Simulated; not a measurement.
# Pt: a two-dimensional strain map

The task, for Pt: map the energy over biaxial and axial strain.

Program: an electronic-structure code. Level of theory: DFT PBE, scalar-relativistic, plane waves, PAW. These are calculated values, not measurements.

## Step 1: The system as given

The structure is cubic, space group Im-3m (No. 229). The conventional cell has a = 3.168 Å, b = 3.168 Å, c = 3.168 Å, α = 90.00°, β = 90.00°, γ = 90.00°. Pt (site symmetry m-3m) has 8 Pt at 2.74 Å as nearest neighbours.

As a file:

```cif
data_structure
_symmetry_space_group_name_H-M 'Im-3m'
_symmetry_Int_Tables_number 229
_cell_length_a 3.1684
_cell_length_b 3.1684
_cell_length_c 3.1684
_cell_angle_alpha 90.000
_cell_angle_beta 90.000
_cell_angle_gamma 90.000
_cell_volume 31.81
loop_
_atom_site_label
_atom_site_type_symbol
_atom_site_symmetry_multiplicity
_atom_site_Wyckoff_symbol
_atom_site_fract_x
_atom_site_fract_y
_atom_site_fract_z
_atom_site_occupancy
Pt1 Pt 2 a 0.00000 0.00000 0.00000 1
```

It goes back to an entry of the Materials Project, which need not be the stable form.

No relaxation comes first: the listed cell is the starting point.

## Step 2: The reference cell

Reference values: F = -12522.7985 eV; pressure -1.36 GPa; largest force 0.000 eV/Å; gap on the mesh none (metal). It was computed beforehand with the settings of the runs below.

## Step 3: The scan: a two-dimensional strain map

The cell is strained by p along both x and y and by q along z, with fractional coordinates fixed.

## Step 4: Point p = -0.030, q = -0.030

Input file input.yaml:

```yaml
crystal:
  lattice:
    - [-1.5366934, 1.5366934, 1.5366934]
    - [1.5366934, -1.5366934, 1.5366934]
    - [1.5366934, 1.5366934, -1.5366934]
  atoms:
    - { symbol: Pt, position: [0.0, 0.0, 0.0] }
basis:
  ecutwfc: 300.0
kpoints:
  mp_grid: { grid: [12, 12, 12] }
hamiltonian:
  xc: pbe
scf:
  occupations: { method: gaussian, width: 0.15 }
output:
  forces: true
  stress: true
  eigenvalues: true
```

Launch:

```sh
$ dft run input.yaml --threads 1 --pin off --max-ram 2560MiB --backend cpu --events-out ev --progress --plain --runs-dir out
```

What it wrote (excerpt; [...] marks lines left out):

```text
Warning: basis.ecutwfc = 300 eV is below the records' recommended 420 eV, and the density's cutoff is lower with it unless basis.ecutrho_ratio is high enough to keep the records' density cutoff: compare with a run at a higher cutoff
Warning: RAYON_NUM_THREADS=1 ignored (pool sized by the plan → 1); use --threads N
[...]
Pseudopotentials: kind: paw
Pseudopotential: Pt, paw, valence charge 18, recommended cutoff 420 eV (normal), Pt.paw
Functional definition: PBE
[...]
Crystal: 1 atoms, lattice volume = 14.515 Å³
Basis set: ecut = 300 eV, 177 PW (Γ), exchange–correlation on 32×32×32 points (8 copies of the dense FFT grid, shifted against one another)
Bands: 13, of which v1, the nominal top of the filled ones, is band 9 counted from 1 (8 counted from 0)
Symmetry: 48 space group operations
[...]
SCF iter   6: F=-12522.701797 eV  HF=-12522.701797 eV  |F-HF|=2.38e-10  |Δ(HF+E_count)|=   1.05e-8  Δρ=2.39e-6  dr2=5.78e-10  ethr=2.46e-10  ⟨swp⟩=2.2  Hψ=2940  notcnv=0
[...]
SCF converged after 6 iterations
Free energy (F): -12522.701797 eV
[...]
E sigma→0 (E₀):  -12522.698320 eV
Entropy (-TS):   -0.006954 eV (-6.954 meV/atom)
Fermi energy:    24.287736 eV
[...]
--- Forces (eV/Å), atoms counted from 1 ---
  atom   1  Pt    -0.00000000     0.00000000     0.00000000
[...]
--- Stress (GPa, compression-positive) ---
       25.967680       0.000000      -0.000000
        0.000000      25.967680      -0.000000
       -0.000000       0.000000      25.967680
  P = ⅓ Tr σ = 25.9677 GPa (259.677 kbar)
--- Band table (eV; the first three rows and the last of 72) ---
  k-point 0: bands = ["-74.0578", "-27.9922", "-27.9922", "-27.9922", "13.9683", "20.3948", "20.3948", "20.3948", "23.2105", "23.2105", "41.4023", "41.4023", "41.4023"]
[...]
```

Wall time 0.4 s (1 thread of Intel Xeon 6975P-C (Granite Rapids), shared host); peak memory 0.28 GiB.

## Step 5: Point p = -0.030, q = 0.000

Changes to input.yaml since step 4:

```diff
@@ -2,5 +2,5 @@
   lattice:
-    - [-1.5366934, 1.5366934, 1.5366934]
-    - [1.5366934, -1.5366934, 1.5366934]
-    - [1.5366934, 1.5366934, -1.5366934]
+    - [-1.5366934, 1.5366934, 1.58422]
+    - [1.5366934, -1.5366934, 1.58422]
+    - [1.5366934, 1.5366934, -1.58422]
   atoms:
```

Launch:

```sh
$ dft run input.yaml --threads 1 --pin off --max-ram 2560MiB --backend cpu --events-out ev --progress --plain --runs-dir out
```

What it wrote (excerpt; [...] marks lines left out):

```text
[...]
SCF converged after 6 iterations
Free energy (F): -12522.763615 eV
[...]
E sigma→0 (E₀):  -12522.759166 eV
Entropy (-TS):   -0.008898 eV (-8.898 meV/atom)
Fermi energy:    23.352026 eV
[...]
--- Forces (eV/Å), atoms counted from 1 ---
  atom   1  Pt    -0.00000000    -0.00000000     0.00000000
[...]
--- Stress (GPa, compression-positive) ---
       14.459439      -0.000000       0.000000
       -0.000000      14.459439      -0.000000
        0.000000       0.000000      17.300248
  P = ⅓ Tr σ = 15.4064 GPa (154.064 kbar)
--- Band table (eV; the first three rows and the last of 163) ---
  k-point 0: bands = ["-74.9151", "-28.8702", "-28.8702", "-28.8632", "13.3454", "19.5438", "19.5438", "19.8137", "22.1347", "22.4850", "40.0901", "40.6797", "40.6797"]
[...]
```

Wall time 0.69 s (1 thread of Intel Xeon 6975P-C (Granite Rapids), shared host); peak memory 0.3 GiB.

## Step 6: Point p = -0.030, q = 0.030

Changes to input.yaml since step 5:

```diff
@@ -2,5 +2,5 @@
   lattice:
-    - [-1.5366934, 1.5366934, 1.58422]
-    - [1.5366934, -1.5366934, 1.58422]
-    - [1.5366934, 1.5366934, -1.58422]
+    - [-1.5366934, 1.5366934, 1.6317466]
+    - [1.5366934, -1.5366934, 1.6317466]
+    - [1.5366934, 1.5366934, -1.6317466]
   atoms:
```

Launch:

```sh
$ dft run input.yaml --threads 1 --pin off --max-ram 2560MiB --backend cpu --events-out ev --progress --plain --runs-dir out
```

What it wrote (excerpt; [...] marks lines left out):

```text
[...]
SCF converged after 6 iterations
Free energy (F): -12522.799833 eV
[...]
E sigma→0 (E₀):  -12522.795051 eV
Entropy (-TS):   -0.009563 eV (-9.563 meV/atom)
Fermi energy:    22.483727 eV
[...]
--- Forces (eV/Å), atoms counted from 1 ---
  atom   1  Pt    -0.00000000    -0.00000000    -0.00000000
[...]
--- Stress (GPa, compression-positive) ---
        4.852717       0.000000       0.000000
        0.000000       4.852717      -0.000000
        0.000000      -0.000000       9.662415
  P = ⅓ Tr σ = 6.4559 GPa (64.559 kbar)
--- Band table (eV; the first three rows and the last of 163) ---
  k-point 0: bands = ["-75.7283", "-29.7021", "-29.7021", "-29.6944", "12.7605", "18.7529", "18.7529", "19.2563", "21.1186", "21.7375", "38.8848", "39.9929", "39.9929"]
[...]
```

Run time: 0.69 s. Hardware: 1 thread of Intel Xeon 6975P-C (Granite Rapids), shared host; peak memory 0.3 GiB.

## Step 7: Point p = 0.000, q = -0.030

Changes to input.yaml since step 6:

```diff
@@ -2,5 +2,5 @@
   lattice:
-    - [-1.5366934, 1.5366934, 1.6317466]
-    - [1.5366934, -1.5366934, 1.6317466]
-    - [1.5366934, 1.5366934, -1.6317466]
+    - [-1.58422, 1.58422, 1.5366934]
+    - [1.58422, -1.58422, 1.5366934]
+    - [1.58422, 1.58422, -1.5366934]
   atoms:
```

Launch:

```sh
$ dft run input.yaml --threads 1 --pin off --max-ram 2560MiB --backend cpu --events-out ev --progress --plain --runs-dir out
```

What it wrote (excerpt; [...] marks lines left out):

```text
[...]
SCF converged after 6 iterations
Free energy (F): -12522.793361 eV
[...]
E sigma→0 (E₀):  -12522.788843 eV
Entropy (-TS):   -0.009036 eV (-9.036 meV/atom)
Fermi energy:    22.445684 eV
[...]
--- Forces (eV/Å), atoms counted from 1 ---
  atom   1  Pt    -0.00000000     0.00000000     0.00000000
[...]
--- Stress (GPa, compression-positive) ---
        7.259709       0.000000       0.000000
        0.000000       7.259709       0.000000
       -0.000000      -0.000000       4.482689
  P = ⅓ Tr σ = 6.3340 GPa (63.340 kbar)
--- Band table (eV; the first three rows and the last of 163) ---
  k-point 0: bands = ["-75.7453", "-29.7194", "-29.7152", "-29.7152", "12.7440", "18.6957", "18.9776", "18.9776", "21.2624", "21.6161", "39.3700", "39.3700", "39.9798"]
[...]
```

Run time: 0.68 s. Hardware: 1 thread of Intel Xeon 6975P-C (Granite Rapids), shared host; peak memory 0.3 GiB.

## Step 8: At p = 0.000, q = 0.030

Changes to input.yaml since step 7:

```diff
@@ -2,5 +2,5 @@
   lattice:
-    - [-1.58422, 1.58422, 1.5366934]
-    - [1.58422, -1.58422, 1.5366934]
-    - [1.58422, 1.58422, -1.5366934]
+    - [-1.58422, 1.58422, 1.6317466]
+    - [1.58422, -1.58422, 1.6317466]
+    - [1.58422, 1.58422, -1.6317466]
   atoms:
```

Launch:

```sh
$ dft run input.yaml --threads 1 --pin off --max-ram 2560MiB --backend cpu --events-out ev --progress --plain --runs-dir out
```

What it wrote (excerpt; [...] marks lines left out):

```text
[...]
SCF converged after 6 iterations
Free energy (F): -12522.786223 eV
[...]
E sigma→0 (E₀):  -12522.781226 eV
Entropy (-TS):   -0.009994 eV (-9.994 meV/atom)
Fermi energy:    20.708277 eV
[...]
--- Forces (eV/Å), atoms counted from 1 ---
  atom   1  Pt     0.00000000     0.00000000    -0.00000000
[...]
--- Stress (GPa, compression-positive) ---
       -8.502587      -0.000000       0.000000
       -0.000000      -8.502587       0.000000
        0.000000       0.000000      -6.344195
  P = ⅓ Tr σ = -7.7831 GPa (-77.831 kbar)
--- Band table (eV; the first three rows and the last of 163) ---
  k-point 0: bands = ["-77.3084", "-31.3142", "-31.3142", "-31.3100", "11.6184", "17.3865", "17.3865", "17.6168", "19.6518", "19.9387", "37.4791", "38.0145", "38.0145"]
[...]
```

Run time: 0.71 s. Hardware: 1 thread of Intel Xeon 6975P-C (Granite Rapids), shared host; peak memory 0.3 GiB.

## Step 9: At p = 0.030, q = -0.030

Changes to input.yaml since step 8:

```diff
@@ -2,5 +2,5 @@
   lattice:
-    - [-1.58422, 1.58422, 1.6317466]
-    - [1.58422, -1.58422, 1.6317466]
-    - [1.58422, 1.58422, -1.6317466]
+    - [-1.6317466, 1.6317466, 1.5366934]
+    - [1.6317466, -1.6317466, 1.5366934]
+    - [1.6317466, 1.6317466, -1.5366934]
   atoms:
```

Launch:

```sh
$ dft run input.yaml --threads 1 --pin off --max-ram 2560MiB --backend cpu --events-out ev --progress --plain --runs-dir out
```

What it wrote (excerpt; [...] marks lines left out):

```text
[...]
SCF converged after 6 iterations
Free energy (F): -12522.794533 eV
[...]
E sigma→0 (E₀):  -12522.789013 eV
Entropy (-TS):   -0.011041 eV (-11.041 meV/atom)
Fermi energy:    20.777391 eV
[...]
--- Forces (eV/Å), atoms counted from 1 ---
  atom   1  Pt     0.00000000     0.00000000    -0.00000000
[...]
--- Stress (GPa, compression-positive) ---
       -6.010651       0.000000      -0.000000
        0.000000      -6.010651       0.000000
        0.000000      -0.000000     -11.219395
  P = ⅓ Tr σ = -7.7469 GPa (-77.469 kbar)
--- Band table (eV; the first three rows and the last of 163) ---
  k-point 0: bands = ["-77.2948", "-31.3095", "-31.2899", "-31.2899", "11.6336", "17.1713", "17.6673", "17.6673", "19.4702", "20.1094", "37.4850", "37.4850", "38.6739"]
[...]
```

Run time: 0.7 s. Hardware: 1 thread of Intel Xeon 6975P-C (Granite Rapids), shared host; peak memory 0.3 GiB.

## Step 10: p = 0.030, q = 0.000

Changes to input.yaml since step 9:

```diff
@@ -2,5 +2,5 @@
   lattice:
-    - [-1.6317466, 1.6317466, 1.5366934]
-    - [1.6317466, -1.6317466, 1.5366934]
-    - [1.6317466, 1.6317466, -1.5366934]
+    - [-1.6317466, 1.6317466, 1.58422]
+    - [1.6317466, -1.6317466, 1.58422]
+    - [1.6317466, 1.6317466, -1.58422]
   atoms:
```

Launch:

```sh
$ dft run input.yaml --threads 1 --pin off --max-ram 2560MiB --backend cpu --events-out ev --progress --plain --runs-dir out
```

What it wrote (excerpt; [...] marks lines left out):

```text
[...]
SCF converged after 6 iterations
Free energy (F): -12522.755336 eV
[...]
E sigma→0 (E₀):  -12522.750139 eV
Entropy (-TS):   -0.010395 eV (-10.395 meV/atom)
Fermi energy:    19.904427 eV
[...]
--- Forces (eV/Å), atoms counted from 1 ---
  atom   1  Pt    -0.00000000     0.00000000     0.00000000
[...]
--- Stress (GPa, compression-positive) ---
      -12.509428       0.000000       0.000000
        0.000000     -12.509428       0.000000
        0.000000       0.000000     -14.546898
  P = ⅓ Tr σ = -13.1886 GPa (-131.886 kbar)
--- Band table (eV; the first three rows and the last of 163) ---
  k-point 0: bands = ["-78.0419", "-32.0626", "-32.0573", "-32.0573", "11.0918", "16.6451", "16.8741", "16.8741", "18.8806", "19.1703", "36.8230", "36.8230", "37.3788"]
[...]
```

Run time: 0.73 s. Hardware: 1 thread of Intel Xeon 6975P-C (Granite Rapids), shared host; peak memory 0.3 GiB.

## Step 11: At p = 0.030, q = 0.030

Changes to input.yaml since step 10:

```diff
@@ -2,5 +2,5 @@
   lattice:
-    - [-1.6317466, 1.6317466, 1.58422]
-    - [1.6317466, -1.6317466, 1.58422]
-    - [1.6317466, 1.6317466, -1.58422]
+    - [-1.6317466, 1.6317466, 1.6317466]
+    - [1.6317466, -1.6317466, 1.6317466]
+    - [1.6317466, 1.6317466, -1.6317466]
   atoms:
```

Launch:

```sh
$ dft run input.yaml --threads 1 --pin off --max-ram 2560MiB --backend cpu --events-out ev --progress --plain --runs-dir out
```

What it wrote (excerpt; [...] marks lines left out):

```text
Warning: basis.ecutwfc = 300 eV is below the records' recommended 420 eV, and the density's cutoff is lower with it unless basis.ecutrho_ratio is high enough to keep the records' density cutoff: compare with a run at a higher cutoff
Warning: RAYON_NUM_THREADS=1 ignored (pool sized by the plan → 1); use --threads N
[...]
Pseudopotentials: kind: paw
Pseudopotential: Pt, paw, valence charge 18, recommended cutoff 420 eV (normal), Pt.paw
Functional definition: PBE
[...]
Crystal: 1 atoms, lattice volume = 17.379 Å³
[...]
E sigma→0 (E₀):  -12522.699189 eV
Entropy (-TS):   -0.010140 eV (-10.140 meV/atom)
Fermi energy:    19.107902 eV
[...]
--- Forces (eV/Å), atoms counted from 1 ---
  atom   1  Pt    -0.00000000     0.00000000     0.00000000
[...]
--- Stress (GPa, compression-positive) ---
      -17.619405       0.000000       0.000000
        0.000000     -17.619405      -0.000000
       -0.000000      -0.000000     -17.619405
  P = ⅓ Tr σ = -17.6194 GPa (-176.194 kbar)
--- Band table (eV; the first three rows and the last of 72) ---
  k-point 0: bands = ["-78.7518", "-32.7802", "-32.7802", "-32.7802", "10.5831", "16.1467", "16.1467", "16.1467", "18.2878", "18.2878", "36.1930", "36.1930", "36.1930"]
[...]
```

Run time: 0.42 s. Hardware: 1 thread of Intel Xeon 6975P-C (Granite Rapids), shared host; peak memory 0.28 GiB.

## Step 12: p = -0.030, q = -0.015

Changes to input.yaml since step 11:

```diff
@@ -2,5 +2,5 @@
   lattice:
-    - [-1.6317466, 1.6317466, 1.6317466]
-    - [1.6317466, -1.6317466, 1.6317466]
-    - [1.6317466, 1.6317466, -1.6317466]
+    - [-1.5366934, 1.5366934, 1.5604567]
+    - [1.5366934, -1.5366934, 1.5604567]
+    - [1.5366934, 1.5366934, -1.5604567]
   atoms:
```

Launch:

```sh
$ dft run input.yaml --threads 1 --pin off --max-ram 2560MiB --backend cpu --events-out ev --progress --plain --runs-dir out
```

What it wrote (excerpt; [...] marks lines left out):

```text
[...]
SCF converged after 6 iterations
Free energy (F): -12522.736552 eV
[...]
E sigma→0 (E₀):  -12522.732745 eV
Entropy (-TS):   -0.007613 eV (-7.613 meV/atom)
Fermi energy:    23.812240 eV
[...]
--- Forces (eV/Å), atoms counted from 1 ---
  atom   1  Pt     0.00000000    -0.00000000    -0.00000000
[...]
--- Stress (GPa, compression-positive) ---
       19.956111       0.000000       0.000000
        0.000000      19.956111      -0.000000
        0.000000      -0.000000      21.228176
  P = ⅓ Tr σ = 20.3801 GPa (203.801 kbar)
--- Band table (eV; the first three rows and the last of 163) ---
  k-point 0: bands = ["-74.4913", "-28.4363", "-28.4363", "-28.4343", "13.6518", "19.9601", "19.9601", "20.1018", "22.6655", "22.8478", "40.7321", "41.0357", "41.0357"]
[...]
```

Wall time 0.69 s (1 thread of Intel Xeon 6975P-C (Granite Rapids), shared host); peak memory 0.3 GiB.

## Step 13: p = -0.030, q = 0.015

Changes to input.yaml since step 12:

```diff
@@ -2,5 +2,5 @@
   lattice:
-    - [-1.5366934, 1.5366934, 1.5604567]
-    - [1.5366934, -1.5366934, 1.5604567]
-    - [1.5366934, 1.5366934, -1.5604567]
+    - [-1.5366934, 1.5366934, 1.6079833]
+    - [1.5366934, -1.5366934, 1.6079833]
+    - [1.5366934, 1.5366934, -1.6079833]
   atoms:
```

Launch:

```sh
$ dft run input.yaml --threads 1 --pin off --max-ram 2560MiB --backend cpu --events-out ev --progress --plain --runs-dir out
```

What it wrote (excerpt; [...] marks lines left out):

```text
[...]
SCF converged after 6 iterations
Free energy (F): -12522.784283 eV
[...]
E sigma→0 (E₀):  -12522.779492 eV
Entropy (-TS):   -0.009582 eV (-9.582 meV/atom)
Fermi energy:    22.907384 eV
[...]
--- Forces (eV/Å), atoms counted from 1 ---
  atom   1  Pt     0.00000000     0.00000000    -0.00000000
[...]
--- Stress (GPa, compression-positive) ---
        9.377314       0.000000       0.000000
        0.000000       9.377314      -0.000000
        0.000000      -0.000000      13.594821
  P = ⅓ Tr σ = 10.7831 GPa (107.831 kbar)
--- Band table (eV; the first three rows and the last of 163) ---
  k-point 0: bands = ["-75.3281", "-29.2936", "-29.2936", "-29.2870", "13.0483", "19.1368", "19.1368", "19.5310", "21.6172", "22.1055", "39.4736", "40.3317", "40.3317"]
[...]
```

It took 0.71 s on 1 thread of Intel Xeon 6975P-C (Granite Rapids), shared host; peak memory 0.3 GiB.

## Step 14: Point p = -0.015, q = -0.030

Changes to input.yaml since step 13:

```diff
@@ -2,5 +2,5 @@
   lattice:
-    - [-1.5366934, 1.5366934, 1.6079833]
-    - [1.5366934, -1.5366934, 1.6079833]
-    - [1.5366934, 1.5366934, -1.6079833]
+    - [-1.5604567, 1.5604567, 1.5366934]
+    - [1.5604567, -1.5604567, 1.5366934]
+    - [1.5604567, 1.5604567, -1.5366934]
   atoms:
```

Launch:

```sh
$ dft run input.yaml --threads 1 --pin off --max-ram 2560MiB --backend cpu --events-out ev --progress --plain --runs-dir out
```

What it wrote (excerpt; [...] marks lines left out):

```text
Warning: basis.ecutwfc = 300 eV is below the records' recommended 420 eV, and the density's cutoff is lower with it unless basis.ecutrho_ratio is high enough to keep the records' density cutoff: compare with a run at a higher cutoff
Warning: RAYON_NUM_THREADS=1 ignored (pool sized by the plan → 1); use --threads N
[...]
Pseudopotentials: kind: paw
Pseudopotential: Pt, paw, valence charge 18, recommended cutoff 420 eV (normal), Pt.paw
Functional definition: PBE
[...]
Crystal: 1 atoms, lattice volume = 14.968 Å³
[...]
E sigma→0 (E₀):  -12522.757584 eV
Entropy (-TS):   -0.007891 eV (-7.891 meV/atom)
Fermi energy:    23.341992 eV
[...]
--- Forces (eV/Å), atoms counted from 1 ---
  atom   1  Pt     0.00000000     0.00000000     0.00000000
[...]
--- Stress (GPa, compression-positive) ---
       15.735973      -0.000000       0.000000
       -0.000000      15.735973       0.000000
        0.000000      -0.000000      14.452741
  P = ⅓ Tr σ = 15.3082 GPa (153.082 kbar)
--- Band table (eV; the first three rows and the last of 163) ---
  k-point 0: bands = ["-74.9188", "-28.8735", "-28.8713", "-28.8713", "13.3410", "19.5294", "19.6708", "19.6708", "22.2209", "22.4039", "40.3668", "40.3668", "40.6749"]
[...]
```

It took 0.67 s on 1 thread of Intel Xeon 6975P-C (Granite Rapids), shared host; peak memory 0.3 GiB.

## Step 15: At p = -0.015, q = 0.000

Changes to input.yaml since step 14:

```diff
@@ -2,5 +2,5 @@
   lattice:
-    - [-1.5604567, 1.5604567, 1.5366934]
-    - [1.5604567, -1.5604567, 1.5366934]
-    - [1.5604567, 1.5604567, -1.5366934]
+    - [-1.5604567, 1.5604567, 1.58422]
+    - [1.5604567, -1.5604567, 1.58422]
+    - [1.5604567, 1.5604567, -1.58422]
   atoms:
```

Launch:

```sh
$ dft run input.yaml --threads 1 --pin off --max-ram 2560MiB --backend cpu --events-out ev --progress --plain --runs-dir out
```

What it wrote (excerpt; [...] marks lines left out):

```text
Warning: basis.ecutwfc = 300 eV is below the records' recommended 420 eV, and the density's cutoff is lower with it unless basis.ecutrho_ratio is high enough to keep the records' density cutoff: compare with a run at a higher cutoff
Warning: RAYON_NUM_THREADS=1 ignored (pool sized by the plan → 1); use --threads N
[...]
Pseudopotentials: kind: paw
Pseudopotential: Pt, paw, valence charge 18, recommended cutoff 420 eV (normal), Pt.paw
Functional definition: PBE
[...]
Crystal: 1 atoms, lattice volume = 15.430 Å³
[...]
E sigma→0 (E₀):  -12522.787632 eV
Entropy (-TS):   -0.008356 eV (-8.356 meV/atom)
Fermi energy:    22.423132 eV
[...]
--- Forces (eV/Å), atoms counted from 1 ---
  atom   1  Pt    -0.00000000     0.00000000    -0.00000000
[...]
--- Stress (GPa, compression-positive) ---
        5.908832       0.000000      -0.000000
        0.000000       5.908832      -0.000000
        0.000000      -0.000000       7.151502
  P = ⅓ Tr σ = 6.3231 GPa (63.231 kbar)
--- Band table (eV; the first three rows and the last of 163) ---
  k-point 0: bands = ["-75.7492", "-29.7191", "-29.7191", "-29.7168", "12.7399", "18.8348", "18.8348", "18.9642", "21.3668", "21.5334", "39.3685", "39.6579", "39.6579"]
[...]
```

Run time: 0.68 s. Hardware: 1 thread of Intel Xeon 6975P-C (Granite Rapids), shared host; peak memory 0.3 GiB.

## Step 16: At p = -0.015, q = 0.030

Changes to input.yaml since step 15:

```diff
@@ -2,5 +2,5 @@
   lattice:
-    - [-1.5604567, 1.5604567, 1.58422]
-    - [1.5604567, -1.5604567, 1.58422]
-    - [1.5604567, 1.5604567, -1.58422]
+    - [-1.5604567, 1.5604567, 1.6317466]
+    - [1.5604567, -1.5604567, 1.6317466]
+    - [1.5604567, 1.5604567, -1.6317466]
   atoms:
```

Launch:

```sh
$ dft run input.yaml --threads 1 --pin off --max-ram 2560MiB --backend cpu --events-out ev --progress --plain --runs-dir out
```

What it wrote (excerpt; [...] marks lines left out):

```text
Warning: basis.ecutwfc = 300 eV is below the records' recommended 420 eV, and the density's cutoff is lower with it unless basis.ecutrho_ratio is high enough to keep the records' density cutoff: compare with a run at a higher cutoff
Warning: RAYON_NUM_THREADS=1 ignored (pool sized by the plan → 1); use --threads N
[...]
Pseudopotentials: kind: paw
Pseudopotential: Pt, paw, valence charge 18, recommended cutoff 420 eV (normal), Pt.paw
Functional definition: PBE
[...]
Crystal: 1 atoms, lattice volume = 15.893 Å³
[...]
E sigma→0 (E₀):  -12522.799192 eV
Entropy (-TS):   -0.009986 eV (-9.986 meV/atom)
Fermi energy:    21.571210 eV
[...]
--- Forces (eV/Å), atoms counted from 1 ---
  atom   1  Pt     0.00000000     0.00000000     0.00000000
[...]
--- Stress (GPa, compression-positive) ---
       -2.500379       0.000000       0.000000
        0.000000      -2.500379       0.000000
        0.000000       0.000000       1.148706
  P = ⅓ Tr σ = -1.2840 GPa (-12.840 kbar)
--- Band table (eV; the first three rows and the last of 163) ---
  k-point 0: bands = ["-76.5359", "-30.5236", "-30.5236", "-30.5196", "12.1754", "18.0571", "18.0571", "18.4210", "20.3844", "20.8242", "38.1671", "38.9841", "38.9841"]
[...]
```

Wall time 0.68 s (1 thread of Intel Xeon 6975P-C (Granite Rapids), shared host); peak memory 0.3 GiB.

(Continued in part 2 of 2.)
